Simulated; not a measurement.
# interstitial C in SiO2: molecular dynamics, part 3 of 3

Aim: see whether the interstitial stays in its void or moves on. The start is relaxed first. Runs: 190 steps of 1 fs under a Langevin thermostat at 1500 K; 20 steps of 15 fs under a Langevin thermostat at 2100 K. The host cell (P4_12_12) has 24 atoms; the extra atom is the last.

DFT PBE, plane waves, PAW, scalar-relativistic, collinear spin.

## 10. Positions and forces

Extended XYZ, with forces in eV/Å:

```xyz
25
Lattice="-4.950 -4.950 0.000 4.950 -4.950 0.000 0.000 0.000 6.876" Properties=species:S:1:pos:R:3:forces:R:3 pbc="T T T" time_fs=15.0 T=79634 dE=40.0003
Si    1.242   -3.634   -0.806   26.034  -10.209   38.017
Si    1.138   -1.228    1.686   -6.012   -0.754  -13.942
Si   -1.801   -6.577    3.557    2.953  -25.471  -18.955
Si    3.996   -4.398    5.018  -40.701    6.264  -23.245
O     0.831   -4.838    0.122   -0.691   -3.232    1.336
O    -3.026   -6.606    2.746    0.538   -4.642    7.409
O    -1.577   -5.620    4.320    5.793   30.358   23.812
O     2.900   -3.954    5.792   -9.867    4.014    6.770
O    -0.992   -7.896    3.836    0.605   -2.904    0.327
O    -0.657   -5.877    1.818   -7.929   -0.735    4.360
O     1.068   -2.303    0.424    1.155   -0.733   -0.586
O     0.558   -3.313    5.125  -28.667   11.069  -36.062
Si   -3.500   -3.739   -0.270   -5.260   -9.448    3.895
Si    0.711   -6.120    1.425    2.052    1.289   -8.714
Si   -1.669   -1.604    2.782   -2.223    0.875    1.497
Si   -1.581   -3.646    4.838   52.750  -12.035  -49.733
O    -3.283   -4.877    1.054    1.162    5.405   -4.162
O     1.885   -5.629    2.253    5.623   -2.022    3.896
O     3.575   -5.772    4.174   -0.500   -1.734   -0.429
O    -2.365   -3.505    5.636  -43.785    8.827   45.910
O    -1.658   -3.411    3.310   -0.578    4.990   -3.610
O    -0.458   -1.073    1.856   -1.756    0.186   -0.179
O     0.940   -7.537    0.447   -2.471    6.255    3.198
O     0.161   -9.535    5.374   51.848   -5.277   18.517
C     3.692   -6.423    0.252   -0.070   -0.338    0.673
25
Lattice="-4.950 -4.950 0.000 4.950 -4.950 0.000 0.000 0.000 6.876" Properties=species:S:1:pos:R:3:forces:R:3 pbc="T T T" time_fs=30.0 T=809805865 dE=1495.4557
Si    3.115   -4.372    1.872   82.996 -105.931  -37.944
Si    0.658   -1.192    0.857    4.951   24.165   14.164
Si   -1.750   -8.479    2.536   16.690  117.112   89.811
Si    0.832   -3.882    3.400   -2.215   -0.540    0.979
O     0.912   -5.421    0.158  -99.962   46.319 -133.895
O    -2.622   -6.958    3.501    0.771    2.136   -6.180
O    -1.087   -1.724    7.287 -1184.289 -3451.773 -7292.561
O     1.726   -3.408    6.784    0.446    1.129   -1.434
O    -1.042   -8.159    3.904    2.261   -0.067    1.292
O    -1.394   -5.874    2.295    1.948    0.471   -1.651
O     0.971   -2.387    0.533    6.586  -25.041   -7.660
O    -2.871   -1.718    0.442   38.036  -25.669  -16.407
Si   -3.764   -4.442   -0.046 -252.822  -41.851 -214.327
Si    0.982   -6.165    0.922  -18.276  414.857  116.233
Si   -1.673   -1.525    2.877   74.200 -129.256   42.909
Si    2.066   -4.332    1.313  -73.532   35.714  -30.955
O    -3.140   -4.327    0.475  256.050   49.415  210.446
O     2.750   -5.723    2.544  -98.827  112.817  -56.140
O     3.532   -5.948    4.014    9.698    9.181   33.850
O    -8.150   -2.318   11.405   -4.763   -1.554    5.946
O    -1.660   -3.055    2.975    0.128   -3.920   -1.594
O    -0.683   -1.117    1.860   20.726    4.931    5.277
O     0.943   -6.872    0.876  -51.267 -536.872  -24.032
O     6.548  -10.229    7.551   97.591   64.525   33.488
C     3.893   -6.589    0.592 1172.876 3439.701 7270.384
25
Lattice="-4.950 -4.950 0.000 4.950 -4.950 0.000 0.000 0.000 6.876" Properties=species:S:1:pos:R:3:forces:R:3 pbc="T T T" time_fs=60.0 T=2462898125 dE=531.5337
Si   22.951  -24.041    7.453  224.057 -118.808 -131.868
Si    6.699    7.562   -1.095   -2.473    4.966   -0.587
Si   -2.488    5.553    9.825  -63.326   16.862  -80.900
Si  -28.211  -12.238  -13.995   -2.318    1.492   -0.753
O   -24.305    4.931  -33.816   -0.167   -0.254   -1.735
O    -1.624   -7.280    3.400  -24.374  -51.705   47.762
O  -296.392 -866.092 -1825.440    1.190    1.218   -0.046
O    -6.269    2.351   -4.793  755.909 -256.906 -309.136
O    -0.322   -8.799    4.536   -0.579   -0.335    0.896
O    -1.434   -5.853    2.734 -294.887  332.835 -254.169
O     2.234   -8.669   -0.882    2.895   -5.099   -0.200
O     0.080   -6.032  -13.103    5.537   -0.605   -3.570
Si  -41.876  -10.973  -30.794 -231.089  110.029   49.705
Si   -1.003   53.139   16.895  379.414 -210.759  353.154
Si    8.758  -19.619    9.274  -77.713   45.064   -3.050
Si   -6.845   -9.427   -2.890   47.349   -4.001   95.667
O   210.376  114.916  -95.301 -226.750  119.871  123.159
O   -21.293  127.258  -17.196  225.873 -104.790  -30.529
O    -5.907  -10.618   15.113   15.083    9.299  -25.226
O   -19.993   -0.302   23.117   88.425  -41.976    7.070
O    37.834   13.140   28.944  -20.838  -11.440  -33.045
O     5.651    1.694    3.267   -0.485   -2.589    0.571
O   -11.729 -141.029   -4.587 -754.002  248.618  292.949
O  -105.522 -100.893  167.517  -49.076 -100.827  -88.353
C   414.561 1024.873 2449.950    2.346   19.840   -7.768
25
Lattice="-4.950 -4.950 0.000 4.950 -4.950 0.000 0.000 0.000 6.876" Properties=species:S:1:pos:R:3:forces:R:3 pbc="T T T" time_fs=75.0 T=2142904311 dE=337.9568
Si   50.780  -43.193    3.107   -1.969    5.401   -3.277
Si   12.193   14.405   -3.178    0.738   95.194 -127.108
Si   -9.077   13.356    5.188  381.967  -50.684 -208.097
Si  -52.447  -20.298  -28.913    4.288   43.009   42.409
O   -35.670    9.387  -49.306   -0.472    6.107    7.941
O    -4.328  -14.309    9.643   -8.657    7.339    7.912
O  -427.004 -1252.457 -2643.431  196.824    5.606   28.530
O    86.165  -26.533  -56.638   -1.563   -1.265    0.267
O    -0.065   -9.100    4.942    0.194   -1.170   -0.649
O   -39.706   37.652  -30.357    0.212   -2.249   -2.715
O     3.161  -12.017   -1.415   -3.015   -6.665    2.842
O     1.881   -8.344  -20.056    1.659    3.124   -3.045
Si  -76.674   -5.372  -40.969    5.014    2.239   17.062
Si   26.535   63.774   50.346   27.858  -54.873   29.590
Si    7.525  -24.181   11.950   -3.854    5.828   11.776
Si   -9.678  -16.305    5.485 -407.632   29.023  201.052
O   347.587  234.689 -193.116   -0.836   -0.524    0.421
O    -2.800  223.298  -32.831   18.545   21.111  -13.689
O   -13.864  -14.712   18.072   -2.702    0.368   11.354
O   -13.854   -4.763   29.217  -42.567   22.351  -34.219
O    71.725   26.815   49.272   -1.371   -0.622    2.152
O     9.168    3.429    3.996    9.361   -5.165   -3.258
O  -115.926 -168.390   31.173 -189.393   -3.729  -42.169
O  -233.218 -205.373  298.299    1.382   -0.599    1.892
C   606.239 1429.526 3545.574   15.990 -119.154   73.030
```

On run 2: The temperature runs away to 2785947585 K: the integration has become unstable, and nothing after that is physical.

## 11. What came out

This closing draws on all 3 parts.

| quantity | value |
| --- | --- |
| relaxation of the start | 10 moves, 1.159 eV lower |
| run 1: length | 190 steps of 1 fs |
| run 1: temperature, first and last step | 1440 and 1281 K |
| run 1: temperature, second half | mean 1386 K, from 1007 to 1963 K |
| run 1: potential energy, second half | +166 meV/atom from this run's first step |
| run 1: mean square displacement, second half | O 0.158, C 0.124, Si 0.083 Å² |
| run 2: length | 5 steps of 15 fs, cut short |
| run 2: temperature, first and last step | 2016 and 2142904311 K |
| run 2: temperature, second half | mean 2463916674 K, from 2142904311 to 2785947585 K |
| run 2: potential energy, second half | +20349 meV/atom from this run's first step |

Mean temperatures of the second halves: 1386 K, none that means anything (unstable run). In the last run: the temperature runs away to 2785947585 K: the integration has become unstable, and nothing after that is physical. The run was cut short, and these figures cover the steps done. 75 fs on 25 atoms is far too short and small for converged averages. The settings are cheap ones for dynamics (low accuracy level or one k-point).

Time and hardware: 3 timed runs behind this (inputs of 25 atoms; 1 unconverged or failed) lasted 63 s to 24 min of wall time each, on one thread of Arm Neoverse V2. Of these: PBE relaxation, 63 s; PBE dynamics run, 16 min. Launch command: `dft run input.yaml --threads 1 --pin off --max-ram 3072MiB --backend cpu --events-out ev --progress --plain --runs-dir out`. The times give a sense of scale, and aren't a controlled comparison. The machines were shared, so the times are rough. The program was a development build.
